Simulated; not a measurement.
# Mg3NiS4: one candidate of a structure search, part 2 of 2

Where does this trial cell of Mg3NiS4 go when cell and atoms are let free?

DFT PBE, scalar-relativistic, plane waves, PAW.

### 4 Full relaxation

The end of the coarse run is made exact in the group found at a tolerance of 0.06 Å and reduced to its primitive cell.

Contents of input.yaml:

```yaml
crystal:
  lattice:
    - [5.1195716986, 0.0, 0.0]
    - [0.0, 5.1195716986, 0.0]
    - [0.0, 0.0, 5.1195716986]
  atoms:
    - { symbol: Mg, position: [0.5, 0.0, 0.5] }
    - { symbol: Mg, position: [0.5, 0.5, 0.0] }
    - { symbol: Mg, position: [0.0, 0.5, 0.5] }
    - { symbol: Ni, position: [0.0, 0.0, 0.0], spin: 0.47 }
    - { symbol: S, position: [0.0, 0.5, 0.0] }
    - { symbol: S, position: [0.5, 0.5, 0.5] }
    - { symbol: S, position: [0.0, 0.0, 0.5] }
    - { symbol: S, position: [0.5, 0.0, 0.0] }
basis:
  ecutwfc: 420
kpoints:
  mp_grid: { grid: [8, 8, 8] }
hamiltonian:
  xc: pbe
scf:
  occupations: { method: gaussian, width: 0.1 }
output:
  forces: true
  stress: true
  eigenvalues: true
  populations: true
magnetization:
  spin_polarized: true
relax:
  adjacent_minimum: "off"
  f_tol: 0.01
  max_steps: 80
  cell: { stress_tol: 0.05 }
```

On the command line:

```
> dft run input.yaml --threads 1 --pin off --max-ram 2560MiB --backend cpu --events-out ev --progress --plain --runs-dir out
```

The program printed (excerpt; [...] marks lines left out):

```text
Warning: RAYON_NUM_THREADS=1 ignored (pool sized by the plan → 1); use --threads N
[...]
Pseudopotentials: kind: paw
Pseudopotential: Mg, paw, valence charge 10, recommended cutoff 420 eV (normal), Mg.paw
Pseudopotential: Ni, paw, valence charge 18, recommended cutoff 420 eV (normal), Ni.paw
Pseudopotential: S, paw, valence charge 6, recommended cutoff 420 eV (normal), S.paw
Functional definition: PBE
[...]
Crystal: 8 atoms, lattice volume = 134.184 Å³
Basis set: ecut = 420 eV, 2601 PW (Γ), exchange–correlation on 72×72×72 points (8 copies of the dense FFT grid, shifted against one another)
Bands: 45, of which v1, the nominal top of the filled ones, is band 36 counted from 1 (35 counted from 0)
Symmetry: 48 space group operations
Space group: Pm-3m (ITA 221), of the structure as read, at distance tolerance 5.1e-5 Å
Magnetic group: BNS 221.92 (UNI 1594), of the structure as read, at distance tolerance 5.1e-5 Å
k-points: 35 of 512
[...]
Starting moments: Σ|m| = 0.47 μB on 1 of 8 sites
[...]
WARN: the starting moments were not kept: the SCF closed with an absolute magnetisation of 2.7e-6 μB, where they sum to 0.47 μB in size (1 site). That is at most 0.1 of that sum. Measured as dr2_m measures the in/out step, that magnetisation stands 1.4e-11 eV from none, at or under the [...]
  cell:  # Å, volume = 133.4499 Å³
    - [5.110217580463283, 7.703719777548943e-34, -2.5679065925163143e-34]
    - [7.703719777548943e-34, 5.110217580463283, -3.209883240645393e-35]
    - [-2.246918268451775e-34, -3.209883240645393e-35, 5.110217580463283]
  atoms:
    - { symbol: Mg, position: [0.5, 7.053556153329365e-36, 0.5] }
    - { symbol: Mg, position: [0.5, 0.5, 1.0972198460766566e-35] }
    - { symbol: Mg, position: [1.8809483075417854e-35, 0.5, 0.5] }
    - { symbol: Ni, position: [-1.7555517537255951e-34, -1.175592692230875e-35, -1.5674569229731702e-36] }
    - { symbol: S, position: [6.896810461091285e-35, 0.5, 4.7023707689081047e-36] }
    - { symbol: S, position: [0.5, 0.5, 0.5] }
    - { symbol: S, position: [1.1285689845409318e-34, 1.0110097153150288e-34, 0.5] }
    - { symbol: S, position: [0.5, -3.056540999793547e-35, -7.837284614854442e-36] }
--- Löwdin populations: 8 sites ---
  site symbol       q [e]    m [muB]
     0     Mg      8.5466     0.0000
     1     Mg      8.5466     0.0000
     2     Mg      8.5466     0.0000
     3     Ni     17.3797     0.0000
     4      S      7.0297     0.0000
     5      S      7.2978     0.0000
     6      S      7.0297     0.0000
     7      S      7.0297     0.0000
  spilling = 0.008243 (of n_electrons = 72.000000)
```

Wall time 4 min (1 thread of Intel Xeon at 2.50GHz (Skylake/Cascade Lake), shared host); peak memory 0.64 GiB.

Step by step:

```
step  energy from step 1 (eV/cell)  largest force component (eV/Å)  pressure (GPa)  volume (Å³)
   1                        0.0000                          0.0000           -0.44       134.18
   2                       -0.0010                          0.0000           -0.10       133.61
   3                       -0.0011                          0.0000            0.00       133.45
   4                       -0.0010                          0.0000            0.00       133.45
```

Step 1 is the start. Step 4 repeats the geometry before it on a plane-wave basis chosen anew for that cell, so its energy need not be comparable with the rows above.

|  | before | after | change |
| --- | --- | --- | --- |
| a (Å) | 5.120 | 5.110 | -0.2 % |
| b (Å) | 5.120 | 5.110 | -0.2 % |
| c (Å) | 5.120 | 5.110 | -0.2 % |
| volume (Å³/atom) | 16.77 | 16.68 | -0.5 % |
| shortest distance (Å) | 2.560 | 2.555 | -0.2 % |
| space group (0.01 Å) | Pm-3m | Pm-3m | same |

The run keeps the 48 symmetry operations of the start, so it could not have lowered the symmetry.

By site:

```
atom  Löwdin electrons
 Mg1              8.55
 Mg2              8.55
 Mg3              8.55
 Ni4             17.38
  S5              7.03
  S6              7.30
  S7              7.03
  S8              7.03
```

The Löwdin counts miss 0.59 of the 72 electrons, which the atomic orbitals do not span, so they are no charges.

### 5 Outcome

This closing draws on all 2 parts. Changes of volume or cell count from the first structure of part 1.

| quantity | value |
| --- | --- |
| symmetry at the end (tolerance 0.05 Å) | space group Pm-3m (No. 221) |
| conventional cell | a = 5.110 Å, b = 5.110 Å, c = 5.110 Å, α = 90.00°, β = 90.00°, γ = 90.00° |
| volume | 16.68 Å³/atom |
| energy over the elements | -1.07 eV/atom |
| gap on the mesh | none (metal) |

The space group Pm-3m (No. 221) is kept, and the volume per atom shrinks by 14.2 % from the first guess. It lies below the elements, which doesn't yet make it stable: competing phases were not computed in this session. No finished test with a distortion of lower symmetry is shown, so the end may be a saddle point. With one magnetic atom in the cell only ferromagnetic order fits, and no U was applied, so an antiferromagnetic state was not tested. Without a U such compounds often come out metallic though many are antiferromagnetic insulators. Other magnetic orders were not searched.
